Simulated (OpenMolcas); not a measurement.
# Ir³⁺ among point charges: CASSCF and CASPT2 levels and susceptibility, part 2 of 2

Aim: the splitting of the states of Ir³⁺ in the field of 8 point charges, its lowest levels with spin-orbit coupling and its magnetic susceptibility.

OpenMolcas 26.06; ANO-RCC-VTZP, DKH2, active space 6 electrons in 5 orbitals (5d), orbitals: per spin and parity. Surroundings: 8 point charges of -1.2 e arranged as a cube (Oh), 2.01 Å from the ion. The steps go on from the part before.

## 7. CASPT2: IPEA 0.25, imaginary shift 0.1 (closed shells correlated: 5s 5p)

The input, a.inp:

```
>>> COPY JOB001 $Project.JobIph
&CASPT2
Multistate=5 1 2 3 4 5
NoMult
Frozen=14 16
IPEA=0.25
Imaginary=0.1
MaxIter=60
WThr=0.0 0.3 0.05
PrWF=0.5
NoMix
>>> COPY JOB002 $Project.JobIph
&CASPT2
Multistate=45 1 2 3 4 5 6 7 8 9 10 11 12 13 14 15 16 17 18 19 20 21 22
23 24 25 26 27 28 29 30 31 32 33 34 35 36 37 38 39 40 41 42 43 44 45
NoMult
Frozen=14 16
IPEA=0.25
Imaginary=0.1
MaxIter=60
WThr=0.0 0.3 0.05
PrWF=0.5
NoMix
>>> COPY JOB003 $Project.JobIph
&CASPT2
Multistate=50 1 2 3 4 5 6 7 8 9 10 11 12 13 14 15 16 17 18 19 20 21 22
23 24 25 26 27 28 29 30 31 32 33 34 35 36 37 38 39 40 41 42 43 44 45 46
47 48 49 50
NoMult
Frozen=14 16
IPEA=0.25
Imaginary=0.1
MaxIter=60
WThr=0.0 0.3 0.05
PrWF=0.5
NoMix
```

Output:

```text
Orbital specifications:
      -----------------------

      Symmetry species                           1   2
                                                ag  au
      Frozen orbitals                           14  16
      Inactive orbitals                          1   3
      Active orbitals                            5   0
      Secondary orbitals                        22  23
      Deleted orbitals                           0   0
      Number of basis functions                 42  42
Type of calculation                        SS-CASPT2
      Fock operator                              state-specific
      IPEA shift                                 0.25
      Real shift                                 0.00
      Imaginary shift                            0.10
      The input orbitals will be transformed to quasi-canonical
Reference energy:      -17816.3879204103
      E2 (Non-variational):      -0.3390443296
      Shift correction:          -0.0001443091
      E2 (Variational):          -0.3391886387
      Total energy:          -17816.7271090489
      Residual norm:              0.0000001769
      Reference weight:           0.94384
      Contributions to the CASPT2 correlation energy
      Active & Virtual Only:         -0.0972216177
      One Inactive Excited:          -0.1619598222
      Two Inactive Excited:          -0.0798628897
Reference energy:      -17816.3879204102
      E2 (Non-variational):      -0.3392657817
      Shift correction:          -0.0001589801
      E2 (Variational):          -0.3394247618
      Total energy:          -17816.7273451721
      Residual norm:              0.0000005036
      Reference weight:           0.94333
      Contributions to the CASPT2 correlation energy
      Active & Virtual Only:         -0.0974475789
      One Inactive Excited:          -0.1619552421
      Two Inactive Excited:          -0.0798629607
::    CASPT2 Root  1     Total energy: -17816.72710905
::    CASPT2 Root  2     Total energy: -17816.72734517
::    CASPT2 Root  3     Total energy: -17816.69562562
::    CASPT2 Root  4     Total energy: -17816.69501560
::    CASPT2 Root  5     Total energy: -17816.69562566
Orbital specifications:
      -----------------------

      Symmetry species                           1   2
                                                ag  au
      Frozen orbitals                           14  16
      Inactive orbitals                          1   3
      Active orbitals                            5   0
      Secondary orbitals                        22  23
      Deleted orbitals                           0   0
      Number of basis functions                 42  42
Type of calculation                        SS-CASPT2
      Fock operator                              state-specific
      IPEA shift                                 0.25
      Real shift                                 0.00
      Imaginary shift                            0.10
      The input orbitals will be transformed to quasi-canonical
Reference energy:      -17816.3235631640
      E2 (Non-variational):      -0.3449144522
      Shift correction:          -0.0001402673
      E2 (Variational):          -0.3450547195
      Total energy:          -17816.6686178835
      Residual norm:              0.0000000364
      Reference weight:           0.94302
      Contributions to the CASPT2 correlation energy
      Active & Virtual Only:         -0.1024611537
      One Inactive Excited:          -0.1620504198
      Two Inactive Excited:          -0.0804028788
Reference energy:      -17816.3235631640
      E2 (Non-variational):      -0.3450014733
      Shift correction:          -0.0001430804
      E2 (Variational):          -0.3451445537
      Total energy:          -17816.6687077177
      Residual norm:              0.0000000715
      Reference weight:           0.94289
      Contributions to the CASPT2 correlation energy
      Active & Virtual Only:         -0.1025257324
      One Inactive Excited:          -0.1620695559
      Two Inactive Excited:          -0.0804061851
::    CASPT2 Root  1     Total energy: -17816.66861788
::    CASPT2 Root  2     Total energy: -17816.66870772
::    CASPT2 Root  3     Total energy: -17816.66861011
::    CASPT2 Root  4     Total energy: -17816.65103434
::    CASPT2 Root  5     Total energy: -17816.65107821
::    CASPT2 Root  6     Total energy: -17816.64656490
::    CASPT2 Root  7     Total energy: -17816.64602464
::    CASPT2 Root  8     Total energy: -17816.64657603
::    CASPT2 Root  9     Total energy: -17816.64391309
::    CASPT2 Root 10     Total energy: -17816.64437775
::    CASPT2 Root 11     Total energy: -17816.64392287
::    CASPT2 Root 12     Total energy: -17816.64128359
::    CASPT2 Root 13     Total energy: -17816.64039492
::    CASPT2 Root 14     Total energy: -17816.63079235
::    CASPT2 Root 15     Total energy: -17816.63041988
::    CASPT2 Root 16     Total energy: -17816.62045580
::    CASPT2 Root 17     Total energy: -17816.62078387
::    CASPT2 Root 18     Total energy: -17816.62038392
::    CASPT2 Root 19     Total energy: -17816.61779032
::    CASPT2 Root 20     Total energy: -17816.61784242
::    CASPT2 Root 21     Total energy: -17816.61780248
::    CASPT2 Root 22     Total energy: -17816.61839380
::    CASPT2 Root 23     Total energy: -17816.61818973
::    CASPT2 Root 24     Total energy: -17816.61808351
::    CASPT2 Root 25     Total energy: -17816.60401286
::    CASPT2 Root 26     Total energy: -17816.60367604
::    CASPT2 Root 27     Total energy: -17816.60401597
::    CASPT2 Root 28     Total energy: -17816.59309696
::    CASPT2 Root 29     Total energy: -17816.59385697
::    CASPT2 Root 30     Total energy: -17816.59356525
Orbital specifications:
      -----------------------

      Symmetry species                           1   2
                                                ag  au
      Frozen orbitals                           14  16
      Inactive orbitals                          1   3
      Active orbitals                            5   0
      Secondary orbitals                        22  23
      Deleted orbitals                           0   0
      Number of basis functions                 42  42
Type of calculation                        SS-CASPT2
      Fock operator                              state-specific
      IPEA shift                                 0.25
      Real shift                                 0.00
      Imaginary shift                            0.10
      The input orbitals will be transformed to quasi-canonical
Reference energy:      -17816.2811926153
      E2 (Non-variational):      -0.3506593769
      Shift correction:          -0.0001753393
      E2 (Variational):          -0.3508347162
      Total energy:          -17816.6320273314
      Residual norm:              0.0000000843
      Reference weight:           0.94024
      Contributions to the CASPT2 correlation energy
      Active & Virtual Only:         -0.1071709154
      One Inactive Excited:          -0.1630039224
      Two Inactive Excited:          -0.0804845390
Reference energy:      -17816.2811926153
      E2 (Non-variational):      -0.3505385663
      Shift correction:          -0.0001762868
      E2 (Variational):          -0.3507148532
      Total energy:          -17816.6319074684
      Residual norm:              0.0000000815
      Reference weight:           0.94007
      Contributions to the CASPT2 correlation energy
      Active & Virtual Only:         -0.1072186392
      One Inactive Excited:          -0.1627980268
      Two Inactive Excited:          -0.0805219003
::    CASPT2 Root  1     Total energy: -17816.63202733
::    CASPT2 Root  2     Total energy: -17816.63190747
::    CASPT2 Root  3     Total energy: -17816.63171470
::    CASPT2 Root  4     Total energy: -17816.62802298
::    CASPT2 Root  5     Total energy: -17816.62813200
::    CASPT2 Root  6     Total energy: -17816.61298802
::    CASPT2 Root  7     Total energy: -17816.61725822
::    CASPT2 Root  8     Total energy: -17816.61218806
::    CASPT2 Root  9     Total energy: -17816.61212031
::    CASPT2 Root 10     Total energy: -17816.61228624
::    CASPT2 Root 11     Total energy: -17816.60709670
::    CASPT2 Root 12     Total energy: -17816.60697881
::    CASPT2 Root 13     Total energy: -17816.60706115
::    CASPT2 Root 14     Total energy: -17816.59778004
::    CASPT2 Root 15     Total energy: -17816.59806757
::    CASPT2 Root 16     Total energy: -17816.58432557
::    CASPT2 Root 17     Total energy: -17816.58438914
::    CASPT2 Root 18     Total energy: -17816.58488802
::    CASPT2 Root 19     Total energy: -17816.58082404
::    CASPT2 Root 20     Total energy: -17816.58066542
::    CASPT2 Root 21     Total energy: -17816.58039716
::    CASPT2 Root 22     Total energy: -17816.56424816
::    CASPT2 Root 23     Total energy: -17816.56459632
::    CASPT2 Root 24     Total energy: -17816.56471297
::    CASPT2 Root 25     Total energy: -17816.56431627
::    CASPT2 Root 26     Total energy: -17816.56426583
::    CASPT2 Root 27     Total energy: -17816.56418189
::    CASPT2 Root 28     Total energy: -17816.55785845
::    CASPT2 Root 29     Total energy: -17816.55777042
::    CASPT2 Root 30     Total energy: -17816.55789302
```

This run took 18 s in all on 1 thread of Arm Neoverse V1, shared host.

SS-CASPT2: lowest energy less the reference's lowest, -0.3393 hartree; reference weights 0.923 to 0.944.

Spin-free states, with their symmetry labels:

```csv
state,degeneracy,E (cm-1),free-ion L (%)
5E,2,0,D (100)
5T2,3,6980,D (100)
3T1,3,12857,H (55)
3E,2,16718,H (91)
3T1,3,17742,H (44)
3T2,3,18251,H (49)
3A2,1,18862,F (100)
3A1,1,19057,G (100)
1T2,3,20926,I (48)
3E,2,21206,G (70)
1E,2,21761,I (83)
3T1,3,23415,H (74)
3T1,3,23924,G (60)
3T2,3,24014,H (46)
1A1,1,24135,G (43)
1A2,1,25073,I (98)
1T2,3,25246,I (59)
1T1,3,26377,I (52)
3T2,3,27067,G (73)
3E,2,27609,D (75)
3T2,3,27876,D (88)
1E,2,28379,G (62)
3T1,3,29348,F (40)
1T2,3,31317,I (87)
```

With spin-orbit coupling:

```
E (cm-1)  Degeneracy  Label  2S+1
       0           1     A1     5
     200           2      E     5
     340           3     T1     5
    1080           3     T2     5
    4230           1     A2     5
    6660           3     T2     5
    7660           2      E     5
    9810           3     T1     5
    9900           3     T2     5
   12200           1     A1     5
   12240           3     T1     5
   13020           3     T2     3
   14850           2      E     3
   15770           3     T1     3
   15890           1     A1     3
   18600           2      E     3
   18830           3     T2     3
   19330           3     T1     3
   19740           3     T2     3
   20030           2      E     3
   20210           1     A2     3
   20410           3     T1     3
   21000           3     T2     3
   21160           3     T1     3
```

Powder χT (cm³ K/mol): 0.04 at 2 K, 0.10 at 5 K, 0.20 at 10 K, 0.40 at 20 K, 0.99 at 50 K, 2.00 at 100 K, 2.78 at 150 K, 3.27 at 200 K, 3.57 at 250 K, 3.76 at 300 K.

## 8. The methods side by side

A. CASSCF
B. SS-CASPT2, IPEA 0.25, imaginary shift 0.1 (closed shells correlated: 5s 5p)

```csv
method,ground state,first state of that spin (cm-1),first gap with spin-orbit (cm-1),χT at 300 K
A,5E,5T2 6817,294.7,3.93
B,5E,5T2 6980,198.1,3.76
```

## 9. Results

The summary covers parts 1 to 2.

| quantity | value |
| --- | --- |
| method | SS-CASPT2, IPEA 0.25, imaginary shift 0.1 (closed shells correlated: 5s 5p) |
| spin-free ground state | 5E, 2-fold in its orbital part |
| first state of the same spin within the active space | 5T2 at 6980 cm⁻¹ |
| lowest level | 1-fold A1 |
| next level | 198.1 cm⁻¹ |
| χT at 300 K | 3.76 cm³ K/mol |
| effective moment at 300 K | 5.49 μB |

Cost by method:

```csv
method,time of its own steps,time with the reference
A. CASSCF,25 s,25 s
"B. SS-CASPT2, IPEA 0.25, imaginary shift 0.1, +5s 5p",18 s,43 s
```

Times are of one thread on a shared host.

The spin-free ground state (5E) comes to 100 % from free-ion D terms and keeps the highest spin of the shell. χT at 300 K is 3.76, against 3.01 cm³ K/mol for the spin alone, so orbital moment adds to it. An active space of the d shell alone favours high spin; real ions in strong fields can be low spin. CASPT2 does not keep the components of a term degenerate, and the means are used. An orbital doublet at a regular site is open to a Jahn-Teller distortion, which this geometry leaves out. The field of point charges can differ much from that of real complexes. With metal d orbitals alone active, the gaps between spin states are rough; where two lie within a few thousand cm-1, their order is open. Point charges carry no covalency, so the field is a model and not that of real ligands.
